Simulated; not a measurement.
# C12H25Br: one molecule under many settings, part 3 of 3

Gaussian basis; the settings change from run to run. Earlier steps stand in the parts before.

## Step 8: wB97M-V/aug-pcseg-2

The input, in.yaml:

```yaml
crystal:
  periodic: [false, false, false]
  atoms:
    - {symbol: C, position_ang: [0.256768, -3.733161, -4.132726]}
    - {symbol: C, position_ang: [1.170759, -2.631698, -3.624734]}
    - {symbol: C, position_ang: [1.039797, -2.390627, -2.129826]}
    - {symbol: C, position_ang: [1.949391, -1.283408, -1.621107]}
    - {symbol: C, position_ang: [1.908908, -1.075866, -0.113455]}
    - {symbol: C, position_ang: [0.566996, -0.601762, 0.422422]}
    - {symbol: C, position_ang: [0.601264, -0.308953, 1.913729]}
    - {symbol: C, position_ang: [-0.749952, 0.062112, 2.513176]}
    - {symbol: C, position_ang: [-1.428096, 1.281041, 1.897006]}
    - {symbol: C, position_ang: [-0.615466, 2.560253, 2.014997]}
    - {symbol: C, position_ang: [-1.272667, 3.777396, 1.380788]}
    - {symbol: C, position_ang: [-2.638178, 4.138861, 1.914783]}
    - {symbol: Br, position_ang: [-2.610384, 4.557005, 3.822352]}
    - {symbol: H, position_ang: [-0.793113, -3.493085, -3.941500]}
    - {symbol: H, position_ang: [0.471495, -4.683396, -3.635262]}
    - {symbol: H, position_ang: [0.371052, -3.888352, -5.208054]}
    - {symbol: H, position_ang: [0.955816, -1.698819, -4.159377]}
    - {symbol: H, position_ang: [2.212658, -2.879521, -3.859273]}
    - {symbol: H, position_ang: [-0.005168, -2.155100, -1.898116]}
    - {symbol: H, position_ang: [1.266518, -3.320450, -1.591725]}
    - {symbol: H, position_ang: [1.688337, -0.342839, -2.123167]}
    - {symbol: H, position_ang: [2.979213, -1.509018, -1.921828]}
    - {symbol: H, position_ang: [2.187845, -2.010808, 0.388930]}
    - {symbol: H, position_ang: [2.676022, -0.344067, 0.166028]}
    - {symbol: H, position_ang: [0.263603, 0.296356, -0.129465]}
    - {symbol: H, position_ang: [-0.205146, -1.354119, 0.224064]}
    - {symbol: H, position_ang: [1.330708, 0.485581, 2.108736]}
    - {symbol: H, position_ang: [0.982427, -1.192303, 2.438952]}
    - {symbol: H, position_ang: [-1.424765, -0.796687, 2.420226]}
    - {symbol: H, position_ang: [-0.625855, 0.235067, 3.588300]}
    - {symbol: H, position_ang: [-2.394189, 1.414617, 2.394718]}
    - {symbol: H, position_ang: [-1.654794, 1.088428, 0.841281]}
    - {symbol: H, position_ang: [0.361321, 2.424076, 1.541078]}
    - {symbol: H, position_ang: [-0.416852, 2.767699, 3.072095]}
    - {symbol: H, position_ang: [-0.611976, 4.643935, 1.475788]}
    - {symbol: H, position_ang: [-1.401446, 3.600401, 0.303928]}
    - {symbol: H, position_ang: [-3.358196, 3.329912, 1.811054]}
    - {symbol: H, position_ang: [-3.034667, 5.031255, 1.435227]}
basis:
  gaussian: {orbitals: aug-pcseg-2}
hamiltonian: {xc: {name: wB97M-V}}
output: {forces: true}
```

Run with:

```sh
$ dft run in.yaml --threads 11 --pin off --events-out ev --progress --plain --max-ram 174080MiB --backend cuda --devices 0, --max-vram 75GiB
```

The program printed:

```text
Functional definition: wB97M-V
  name "wB97M-V"
  cite "Mardirossian & Head-Gordon, J. Chem. Phys. 144, 214110 (2016) doi:10.1063/1.4952647"
  cite "Becke, J. Chem. Phys. 107, 8554 (1997) doi:10.1063/1.475007"
  cite "Vydrov & Van Voorhis, J. Chem. Phys. 133, 244103 (2010) doi:10.1063/1.3521275"
  # Of w^i u^j: cxij and so on, Table III.
  parameter omega = 0.3/bohr
  parameter cx = 0.15
  parameter cx01 = 1.007
  parameter cx10 = 0.259
  parameter css00 = 0.443
  parameter css04 = -1.437
  parameter css10 = -4.535
  parameter css20 = -3.390
  parameter css43 = 4.278
  parameter cos00 = 1.000
  parameter cos10 = 1.358
  parameter cos20 = 2.924
  parameter cos21 = -8.812
  parameter cos60 = -1.390
  parameter cos61 = 9.142
  parameter b = 6.0
  parameter c = 0.01
  gx(w, u) = 1 - cx + cx01*u + cx10*w
  gss(w, u) = css00 + css04*u^4 + css10*w + css20*w^2 + css43*w^4*u^3
  gos(w, u) = cos00 + cos10*w + (cos20 + cos21*u)*w^2 + (cos60 + cos61*u)*w^6
  exchange = spin_sum(e_x_unif_sr(omega)*gx(b97_w, b97_u_x)) + cx*exact_x_sr(omega) + exact_x_lr(omega)
  correlation = spin_sum(e_c_pw_mod_same_spin*gss(b97_w, b97_u_same))
      + integral(e_c_pw_mod_opposite_spin*gos(b97_w_opposite, b97_u_opposite)) + vv10(b, c)
4413 factors; their error is unknown
1744 factors; integrals over basis functions are off by at most 2.6e-5 eV
mean field evaluation 1: about -82874.6148 eV, gradient 8.9e1 eV
mean field evaluation 2: about -82882.3450 eV, gradient 6.9e1 eV
mean field evaluation 4: about -82893.6337 eV, gradient 2.7e0 eV
mean field evaluation 8: about -82893.6595 eV, gradient 8.1e-2 eV
mean field evaluation 16: about -82893.7519 eV, gradient 7.4e-4 eV
mean field -82893.75190323 eV, -3046.2891950406 hartree, gradient 6.5e-5 eV, S^2 0.000000; 0 other end points of the search recorded, 8 dependent functions left out
the calculation of the forces begins
reference -82893.75205009 eV, -3046.2892004376 hartree; 66, 66 occupied and 1112, 1112 virtual orbitals, 4413 factors
Total energy: -82893.75205009 eV, -3046.2892004376 hartree
Atom 0 at     0.256768    -3.733161    -4.132726 Å, force    -0.141219    -0.169700    -0.072090 eV/Å
Atom 1 at     1.170759    -2.631698    -3.624734 Å, force     0.172600     0.147239    -0.146814 eV/Å
Atom 2 at     1.039797    -2.390627    -2.129826 Å, force    -0.164241    -0.131834     0.157014 eV/Å
Atom 3 at     1.949391    -1.283408    -1.621107 Å, force     0.143340     0.135052    -0.161125 eV/Å
Atom 4 at     1.908908    -1.075866    -0.113455 Å, force     0.200132    -0.041600     0.151842 eV/Å
Atom 5 at     0.566996    -0.601762     0.422422 Å, force    -0.215018     0.027396    -0.147147 eV/Å
Atom 6 at     0.601264    -0.308953     1.913729 Å, force     0.216580    -0.006387     0.135264 eV/Å
Atom 7 at    -0.749952     0.062112     2.513176 Å, force    -0.103817    -0.131204     0.183370 eV/Å
Atom 8 at    -1.428096     1.281041     1.897006 Å, force    -0.221149    -0.003186    -0.113972 eV/Å
Atom 9 at    -0.615466     2.560253     2.014997 Å, force     0.219892     0.011924     0.131726 eV/Å
Atom 10 at    -1.272667     3.777396     1.380788 Å, force     0.118138     0.123365    -0.219215 eV/Å
Atom 11 at    -2.638178     4.138861     1.914783 Å, force    -0.262412     0.025730    -0.040282 eV/Å
Atom 12 at    -2.610384     4.557005     3.822352 Å, force     0.022375     0.005257     0.059640 eV/Å
Atom 13 at    -0.793113    -3.493085    -3.941500 Å, force     0.100344    -0.017442    -0.014188 eV/Å
Atom 14 at     0.471495    -4.683396    -3.635262 Å, force    -0.016365     0.093507    -0.043456 eV/Å
Atom 15 at     0.371052    -3.888352    -5.208054 Å, force    -0.011567     0.015462     0.108477 eV/Å
Atom 16 at     0.955816    -1.698819    -4.159377 Å, force     0.017166    -0.084209     0.053941 eV/Å
Atom 17 at     2.212658    -2.879521    -3.859273 Å, force    -0.095430     0.021258     0.026610 eV/Å
Atom 18 at    -0.005168    -2.155100    -1.898116 Å, force     0.082865    -0.017199    -0.029859 eV/Å
Atom 19 at     1.266518    -3.320450    -1.591725 Å, force    -0.014331     0.073984    -0.042637 eV/Å
Atom 20 at     1.688337    -0.342839    -2.123167 Å, force     0.015341    -0.076381     0.043155 eV/Å
Atom 21 at     2.979213    -1.509018    -1.921828 Å, force    -0.092512     0.016599     0.025300 eV/Å
Atom 22 at     2.187845    -2.010808     0.388930 Å, force    -0.027677     0.072382    -0.042110 eV/Å
Atom 23 at     2.676022    -0.344067     0.166028 Å, force    -0.068908    -0.060182    -0.021354 eV/Å
Atom 24 at     0.263603     0.296356    -0.129465 Å, force     0.029091    -0.056896     0.034863 eV/Å
Atom 25 at    -0.205146    -1.354119     0.224064 Å, force     0.055233     0.057186     0.025705 eV/Å
Atom 26 at     1.330708     0.485581     2.108736 Å, force    -0.056969    -0.067165    -0.017696 eV/Å
Atom 27 at     0.982427    -1.192303     2.438952 Å, force    -0.032585     0.073045    -0.048931 eV/Å
Atom 28 at    -1.424765    -0.796687     2.420226 Å, force     0.062847     0.073183     0.005604 eV/Å
Atom 29 at    -0.625855     0.235067     3.588300 Å, force    -0.011368    -0.010525    -0.094097 eV/Å
Atom 30 at    -2.394189     1.414617     2.394718 Å, force     0.078058    -0.012810    -0.037475 eV/Å
Atom 31 at    -1.654794     1.088428     0.841281 Å, force     0.012260     0.021552     0.078898 eV/Å
Atom 32 at     0.361321     2.424076     1.541078 Å, force    -0.078772     0.011721     0.031133 eV/Å
Atom 33 at    -0.416852     2.767699     3.072095 Å, force    -0.009714    -0.031887    -0.087450 eV/Å
Atom 34 at    -0.611976     4.643935     1.475788 Å, force    -0.063860    -0.079116    -0.002138 eV/Å
Atom 35 at    -1.401446     3.600401     0.303928 Å, force     0.019364     0.012165     0.102922 eV/Å
Atom 36 at    -3.358196     3.329912     1.811054 Å, force     0.076963     0.093412    -0.012110 eV/Å
Atom 37 at    -3.034667     5.031255     1.435227 Å, force     0.045326    -0.113697     0.038682 eV/Å
Dipole moment:     0.078179    -0.145099    -0.410783 e Å
```

Run time: 19 s. Hardware: 1 × H100 with 11 threads of AMD EPYC 7R13, shared host.

Largest force 0.278 eV/Å, dipole 2.13 D.

## Step 9: revPBE0/cc-pVTZ-DK

This run has D3(BJ) dispersion, high accuracy, the search for lower states set to full.

in.yaml, as its differences from that of step 8:

```diff
@@ -42,4 +42,6 @@
 basis:
-  gaussian: {orbitals: aug-pcseg-2}
-hamiltonian: {xc: {name: wB97M-V}}
+  gaussian: {orbitals: cc-pVTZ-DK}
+hamiltonian: {xc: {name: revPBE0}, dispersion: d3bj}
+accuracy: high
+scf: {lower_state_search: full}
 output: {forces: true}
```

The command is unchanged.

The program printed, cut to the lines that bear on the results:

```text
Functional definition: revPBE0
  name "revPBE0"
  cite "Zhang & Yang, Phys. Rev. Lett. 80, 890 (1998) doi:10.1103/PhysRevLett.80.890"
  cite "Adamo & Barone, J. Chem. Phys. 110, 6158 (1999) doi:10.1063/1.478522"
  cite "Perdew, Burke & Ernzerhof, Phys. Rev. Lett. 77, 3865 (1996) doi:10.1103/PhysRevLett.77.3865"
[...]
13928 factors; integrals over basis functions are off by at most 2.2e-7 eV
[...]
Atom 34 at    -0.611976     4.643935     1.475788 Å, force    -0.021112    -0.024091     0.001943 eV/Å
Atom 35 at    -1.401446     3.600401     0.303928 Å, force    -0.000955     0.001677     0.030019 eV/Å
Atom 36 at    -3.358196     3.329912     1.811054 Å, force     0.027652     0.027482     0.010705 eV/Å
Atom 37 at    -3.034667     5.031255     1.435227 Å, force     0.010812    -0.018659     0.018349 eV/Å
Dipole moment:     0.079510    -0.143017    -0.401378 e Å
```

Run time: 22 s. Hardware: 1 × H100 with 11 threads of AMD EPYC 7R13, shared host; peak host memory 4.2 GiB.

Largest force 0.155 eV/Å, dipole 2.08 D.

## Step 10: PBE/cc-pVTZ

Set apart from the defaults: a grid of angular degree 11, D3(BJ) dispersion, high accuracy.

in.yaml, as its differences from that of step 9:

```diff
@@ -42,6 +42,5 @@
 basis:
-  gaussian: {orbitals: cc-pVTZ-DK}
-hamiltonian: {xc: {name: revPBE0}, dispersion: d3bj}
+  gaussian: {orbitals: cc-pVTZ, final_grid: {core_spheres: 5, valence_spheres: 4, degree: 11}}
+hamiltonian: {xc: {name: PBE}, dispersion: d3bj}
 accuracy: high
-scf: {lower_state_search: full}
 output: {forces: true}
```

Launched as before.

The program printed, cut to the lines that bear on the results:

```text
Functional definition: PBE
  name "PBE"
  cite "Perdew, Burke & Ernzerhof, Phys. Rev. Lett. 77, 3865 (1996) doi:10.1103/PhysRevLett.77.3865"
  parent pbe
[...]
13926 factors; integrals over basis functions are off by at most 2.5e-7 eV
[...]
mean field -82876.21643938 eV, -3045.6447786302 hartree, gradient 2.1e-8 eV, S^2 0.000000; 0 other end points of the search recorded, 0 dependent functions left out
[...]
Atom 34 at    -0.611976     4.643935     1.475788 Å, force     0.127332     0.226109     0.099315 eV/Å
Atom 35 at    -1.401446     3.600401     0.303928 Å, force    -0.055537    -0.009280    -0.208185 eV/Å
Atom 36 at    -3.358196     3.329912     1.811054 Å, force    -0.098667    -0.170766     0.013096 eV/Å
Atom 37 at    -3.034667     5.031255     1.435227 Å, force    -0.134703     0.171793    -0.041613 eV/Å
Dipole moment:     0.079508    -0.145966    -0.398636 e Å
```

It took 18 s on 1 × H100 with 11 threads of AMD EPYC 7R13, shared host; peak host memory 4 GiB.

Largest force 0.434 eV/Å, dipole 2.07 D.

## Step 11: All runs side by side

| level | charge | multiplicity | geometry | functions | energy (eV) | time |
| --- | --- | --- | --- | --- | --- | --- |
| B97M-V/def2-mTZVP | 0 | 1 | relaxed | 339 | -82890.379 | 3.6 s |
| RPA/def2-SVPD | 1 | 2 | relaxed | 481 | -82817.536 | 75 s |
| rPW86-PBE/def2-mTZVPP | 0 | 1 | relaxed | 389 | -82957.302 | 3.6 s |
| r2SCAN50/cc-pVTZ-DK | 0 | 1 | relaxed | 753 | -83771.789 | 8 s |
| RPBE/def2-TZVPP | 0 | 1 | shaken | 770 | -82899.200 | 3.1 s |
| wB97X-V/cc-pVTZ-DK | 0 | 1 | scaled | 753 | -83766.332 | 26 s |
| wB97M-V/aug-pcseg-2 | 0 | 1 | relaxed | 1186 | -82893.752 | 19 s |
| revPBE0/cc-pVTZ-DK | 0 | 1 | relaxed | 753 | -83775.621 | 22 s |
| PBE/cc-pVTZ | 0 | 1 | relaxed | 753 | -82877.234 | 18 s |

## Step 12: What came out

The summary covers parts 1 to 3.

```
                                         quantity                   value
                                             runs                       9
                                         quickest  RPBE/def2-TZVPP, 3.1 s
                                          slowest     RPA/def2-SVPD, 75 s
spread of total energies, same state and geometry                898.4 eV
                  dipole, same state and geometry          2.07 to 2.21 D
```

Run time spans a factor of 24, from RPBE/def2-TZVPP to RPA/def2-SVPD. The jobs differ in tasks and options as well as level. The totals spread over 898 eV; they can't be compared across methods or bases. Some of these runs are scalar-relativistic and others not, which shifts the totals of all-electron atoms past neon by eV; core potentials, where a basis has them, take the core out of the total altogether. At the PBE0-D4/def2-TZVP geometry and in the same state, runs without warnings or point charges leave forces up to 0.88 eV/Å (rPW86-PBE/def2-mTZVPP), against 4.3 eV/Å where the atoms were moved. At that geometry and state the dipole changes by 6 % between the lowest and highest value.
